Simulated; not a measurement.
**Sn: response to strain**

Aim: deform Sn (equal xx and yy strain of -1 %) and compute stress, forces and field gradients with LAPW, PAW and all-electron datasets made for the crystal.

Program: an electronic-structure code. Level of theory: DFT LDA, scalar-relativistic. These are calculated values, not measurements.

## Step 1: The system as given

It takes space group I4_1/amd (No. 141, tetragonal). The conventional cell has a = 5.832 Å, b = 5.832 Å, c = 3.181 Å, α = 90.00°, β = 90.00°, γ = 90.00°. Sn (site symmetry -4m2) has 6 Sn at 3.02 to 3.18 Å as nearest neighbours.

Structure file:

```
Sn
1.0
    -2.91585    2.91585    1.59065
     2.91585   -2.91585    1.59065
     2.91585    2.91585   -1.59065
Sn
2
Direct
  0.00000 0.00000 0.00000
  0.75000 0.25000 0.50000
```

Atoms are numbered in the order of the input: Sn1, Sn2.

## Step 2: After the deformation

Space group I4_1/amd before, I4_1/amd after.

## Step 3: LAPW, all electrons

File input.yaml:

```yaml
crystal:
  lattice:
    - [-2.8866915, 2.8866915, 1.59065]
    - [2.8866915, -2.8866915, 1.59065]
    - [2.8866915, 2.8866915, -1.59065]
  atoms:
    - { symbol: Sn, position: [0.0, 0.0, 0.0] }
    - { symbol: Sn, position: [0.75, 0.25, 0.5] }
kpoints:
  mp_grid: { grid: [15, 15, 10] }
  band_path:
    path:
      - [0.0, 0.0, 0.0]
      - [0.0, 0.0, 0.5]
      - [-0.5, 0.5, 0.5]
      - [0.0, 0.0, 0.0]
      - [0.32590817, 0.32590817, -0.32590817]
      - [-0.32590817, 0.67409183, 0.32590817]
      - [-0.5, 0.5, 0.5]
      - [0.0, 0.0, 0.5]
      - [0.25, 0.25, 0.25]
    npoints: 5
scf:
  occupations: { method: fermi_dirac, width: 0.05 }
hamiltonian:
  xc: lda
  pseudopotentials: { kind: all_electron, lapw: { basis_error: 0.00025 } }
output:
  forces: true
  stress: true
  eigenvalues: true
```

Launch:

```console
$ dft run input.yaml --threads 1 --pin off --max-ram 3072MiB --backend cpu --events-out ev --progress --plain --runs-dir out
```

The program printed, cut to the lines that bear on the results:

```text
Warning: crystal.symmetry: narrowed to the stabiliser of the k-point mesh — unitary ops 16 → 4; excluded 12 operations that carry a point of the 15×15×10 mesh (shift [0, 0, 0]) off the mesh (the run samples exactly the mesh kpoints.mp_grid names, as under crystal.symmetry.detect: false, [...]
LAPW: plane waves up to 8.140 Å⁻¹, error target 2.5e-4 eV per atom; small_component_spin mean_spin; Sn in spheres of 1.497 Å, 22 of its electrons in bands, Dirac shells []
[...]
Pseudopotentials: kind: all_electron
Pseudopotential: Sn, LAPW, valence charge 22, Koelling and Harmon's equation, gaussian nucleus
Functional definition: SPW92
[...]
Crystal: 2 atoms, lattice volume = 53.019 Å³
Basis set: ecut = 252.47855502884525 eV, 485 PW (Γ), FFT grids on a1+a2, a2, a3, exchange–correlation at level 2
Bands: 27, of which v1, the nominal top of the filled ones, is band 22 counted from 1 (21 counted from 0)
Symmetry: 4 space group operations
k-points: 608 of 2250
[...]
SCF iter   1: F=—  HF=-335889.882901 eV  |F-HF|=—  |Δ(HF+E_count)|=         —  Δρ=1.03e-2  dr2=3.95e-2  ethr=8.92e-5  ⟨swp⟩=3.0  Hψ=112611  notcnv=0
[...]
the basis was enlarged: its passes take 92.9 KiB over the memory plan, 1 of 1 planned eigensolver slots
[...]
SCF iter   8: F=-335889.845747 eV  HF=-335889.845747 eV  |F-HF|=8.73e-10  |Δ(HF+E_count)|=   1.04e-7  Δρ=5.40e-6  dr2=1.15e-8  ethr=8.45e-10  ⟨swp⟩=2.0  Hψ=47698  notcnv=0
[...]
NSCF: frozen V_eff on 41 k-points
SCF converged after 8 iterations
Free energy (F): -335889.845747 eV
[...]
E sigma→0 (E₀):  -335889.841580 eV
Entropy (-TS):   -0.008335 eV (-4.168 meV/atom)
Fermi energy:    13.764311 eV
[...]
--- Forces (eV/Å), atoms counted from 1 ---
  atom   1  Sn     0.00284469    -0.00284469     0.00000000
  atom   2  Sn    -0.00284469     0.00284469     0.00000000
[...]
--- Stress (GPa, compression-positive) ---
       -0.166811      -0.071124       0.025938
       -0.071124      -0.166811       0.025938
        0.025938       0.025938      -1.676348
  P = ⅓ Tr σ = -0.6700 GPa (-6.700 kbar)
--- Band table (eV; the first three rows and the last of 608) ---
  k-point 0: bands = ["-115.1601", "-115.1590", "-71.0864", "-71.0860", "-71.0775", "-71.0768", "-71.0687", "-71.0679", "-7.8030", "-7.6907", "-7.6640", "-7.6320", "-7.4830", "-7.4823", "-7.4701", "-7.4694", "-7.3716", "-7.2544", "2.4283", "10.1848", "11.7817", "11.7820", "16.8651", [...]
[...]
```

Run time: 87 s. Hardware: 1 thread of Intel Xeon 6975P-C (Granite Rapids), shared host; peak memory 1.8 GiB.

In short: pressure -0.67 GPa; no gap; largest force 0.004 eV/Å.

## Step 4: PAW on the default files

File input.yaml:

```yaml
crystal:
  lattice:
    - [-2.8866915, 2.8866915, 1.59065]
    - [2.8866915, -2.8866915, 1.59065]
    - [2.8866915, 2.8866915, -1.59065]
  atoms:
    - { symbol: Sn, position: [0.0, 0.0, 0.0] }
    - { symbol: Sn, position: [0.75, 0.25, 0.5] }
kpoints:
  mp_grid: { grid: [15, 15, 10] }
scf:
  occupations: { method: fermi_dirac, width: 0.05 }
hamiltonian:
  xc: lda
  pseudopotentials: { kind: paw }
output:
  forces: true
  stress: true
  eigenvalues: true
  efg: { contact_densities: true }
```

Launch:

```console
$ dft run input.yaml --threads 1 --pin off --max-ram 3072MiB --backend cpu --events-out ev --progress --plain --runs-dir out
```

The program printed, cut to the lines that bear on the results:

```text
Warning: crystal.symmetry: narrowed to the stabiliser of the k-point mesh — unitary ops 16 → 4; excluded 12 operations that carry a point of the 15×15×10 mesh (shift [0, 0, 0]) off the mesh (the run samples exactly the mesh kpoints.mp_grid names, as under crystal.symmetry.detect: false, [...]
Sn: output.efg is read without spin–orbit coupling, which moves field gradients at and beside such atoms by some per cent and up to a factor of two; PAW files take it under magnetization.noncollinear and magnetization.spin_orbit
[...]
Pseudopotentials: kind: paw
Pseudopotential: Sn, paw, valence charge 14, recommended cutoff 420 eV (normal)
[... 1 set-up line as earlier in the session ...]
[...]
Crystal: 2 atoms, lattice volume = 53.019 Å³
Basis set: ecut = 420 eV, 1045 PW (Γ)
Bands: 18, of which v1, the nominal top of the filled ones, is band 14 counted from 1 (13 counted from 0)
[... 1 set-up line as earlier in the session ...]
k-points: 608 of 2250
[...]
E sigma→0 (E₀):  -11759.060254 eV
Entropy (-TS):   -0.008336 eV (-4.168 meV/atom)
Fermi energy:    10.743324 eV
[...]
--- Forces (eV/Å), atoms counted from 1 ---
  atom   1  Sn     0.00283235    -0.00283235     0.00000000
  atom   2  Sn    -0.00283235     0.00283235     0.00000000
[...]
--- Stress (GPa, compression-positive) ---
       -0.179905      -0.071256       0.025864
       -0.071256      -0.179905       0.025864
        0.025864       0.025864      -1.692287
  P = ⅓ Tr σ = -0.6840 GPa (-6.840 kbar)
--- PAW observables at the nuclei: V_zz in 10²¹ V/m², potentials from the cell's mean, atoms counted from 1 ---
  atom   1  Sn V_zz =    +4.958890   η = 0.0745   by run symmetry: allowed
            electrostatic potential = -8174.623954 V   contact ρ = 1231485.770333 e/Å³
  atom   2  Sn V_zz =    +4.958890   η = 0.0745   by run symmetry: allowed
            electrostatic potential = -8174.623954 V   contact ρ = 1231485.770333 e/Å³
--- Band table (eV; the first three rows and the last of 608) ---
  k-point 0: bands = ["-10.8364", "-10.7271", "-10.6980", "-10.6684", "-10.5194", "-10.5187", "-10.5066", "-10.5059", "-10.4065", "-10.2892", "-0.5920", "7.1623", "8.7619", "8.7622", "13.8436", "17.1175", "17.1182", "17.4951"]
[...]
```

Wall time 15 s (1 thread of Intel Xeon 6975P-C (Granite Rapids), shared host); peak memory 0.74 GiB.

In short: pressure -0.68 GPa; no gap; largest force 0.004 eV/Å; Vzz Sn1 5.0 (10²¹ V/m²).

## Step 5: All-electron PAW on datasets made for the crystal

Edit input.yaml of step 4 so:

```diff
@@ -14,3 +14,3 @@
   xc: lda
-  pseudopotentials: { kind: paw }
+  pseudopotentials: { kind: all_electron, datasets: crystal }
 output:
```

Launch:

```console
$ dft run input.yaml --threads 1 --pin off --max-ram 3072MiB --backend cpu --events-out ev --progress --plain --runs-dir out
```

The program printed, cut to the lines that bear on the results:

```text
Warning: crystal.symmetry: narrowed to the stabiliser of the k-point mesh — unitary ops 16 → 4; excluded 12 operations that carry a point of the 15×15×10 mesh (shift [0, 0, 0]) off the mesh (the run samples exactly the mesh kpoints.mp_grid names, as under crystal.symmetry.detect: false, [...]
band count auto-derived: 20 (N_el = 28.0; filled up to band 14; 18 by the electrons, moments and atoms)
Sn: output.efg is read without spin–orbit coupling, which moves field gradients at and beside such atoms by some per cent and up to a factor of two; PAW files take it under magnetization.noncollinear and magnetization.spin_orbit
[...]
[... 1 set-up line as earlier in the session ...]
Pseudopotential: Sn, paw, valence charge 14, recommended cutoff 240 eV (normal), Koelling and Harmon's equation, gaussian nucleus
[... 1 set-up line as earlier in the session ...]
[...]
Crystal: 2 atoms, lattice volume = 53.019 Å³
Basis set: ecut = 240 eV, 453 PW (Γ)
Bands: 20, of which v1, the nominal top of the filled ones, is band 14 counted from 1 (13 counted from 0)
[...]
  The terms above E_closure are by the made datasets' own strengths, without shells solved beside the bands.
--- Forces (eV/Å), atoms counted from 1 ---
  atom   1  Sn     0.00282871    -0.00282871     0.00000000
  atom   2  Sn    -0.00282871     0.00282871     0.00000000
[...]
--- Stress (GPa, compression-positive) ---
       -0.165740      -0.071123       0.025898
       -0.071123      -0.165740       0.025898
        0.025898       0.025898      -1.675818
  P = ⅓ Tr σ = -0.6691 GPa (-6.691 kbar)
--- PAW observables at the nuclei: V_zz in 10²¹ V/m², potentials from the cell's mean, atoms counted from 1 ---
  atom   1  Sn V_zz =    +5.030420   η = 0.0742   by run symmetry: allowed
            electrostatic potential = -8170.603099 V   contact ρ = 1231368.488664 e/Å³
  atom   2  Sn V_zz =    +5.030420   η = 0.0742   by run symmetry: allowed
            electrostatic potential = -8170.603099 V   contact ρ = 1231368.488664 e/Å³
--- Band table (eV; the first three rows and the last of 608) ---
  k-point 0: bands = ["-7.8030", "-7.6906", "-7.6639", "-7.6318", "-7.4828", "-7.4822", "-7.4699", "-7.4693", "-7.3715", "-7.2544", "2.4284", "10.1848", "11.7818", "11.7821", "16.8650", "20.1365", "20.1372", "20.5157"]
[...]
```

Run time: 41 s. Hardware: 1 thread of Intel Xeon 6975P-C (Granite Rapids), shared host; peak memory 1.3 GiB.

Result: pressure -0.67 GPa; no gap; largest force 0.004 eV/Å; Vzz Sn1 5.0 (10²¹ V/m²).

## Step 6: Side by side

Stress (GPa, compression positive):

```tsv
method	xx	yy	zz	yz	xz	xy
LAPW	-0.17	-0.17	-1.68	0.03	0.03	-0.07
PAW	-0.18	-0.18	-1.69	0.03	0.03	-0.07
crystal datasets	-0.17	-0.17	-1.68	0.03	0.03	-0.07
```

Forces (eV/Å):

```tsv
atom	LAPW x	LAPW y	LAPW z	PAW x	PAW y	PAW z	crystal datasets x	crystal datasets y	crystal datasets z
Sn1	0.003	-0.003	0.000	0.003	-0.003	0.000	0.003	-0.003	0.000
Sn2	-0.003	0.003	0.000	-0.003	0.003	0.000	-0.003	0.003	0.000
```

| method | pressure (GPa) | largest force (eV/Å) | Vzz Sn1 (10²¹ V/m²) | SCF cycles, all passes |
| --- | --- | --- | --- | --- |
| LAPW | -0.67 | 0.004 | – | 8 |
| PAW | -0.68 | 0.004 | 4.96 | 7 |
| crystal datasets | -0.67 | 0.004 | 5.03 | 8 |

## Step 7: Outcome

```
                                 quantity                                              value
                                 pressure  LAPW -0.67, PAW -0.68, crystal datasets -0.67 GPa
largest shear or deviatoric stress (LAPW)                                           1.01 GPa
```

**Reading.** The largest part of the stress beyond the pressure is 1.01 GPa in size, in the zz component; the atoms are carried along and not relaxed. No run of the undeformed cell stands beside it, so the pressure holds what the given cell had before the change. PAW: stress within 0.02 GPa of LAPW. Crystal datasets: stress within 0.01 GPa of LAPW. The k mesh doesn't keep the crystal's whole symmetry, which leaves small spurious terms.
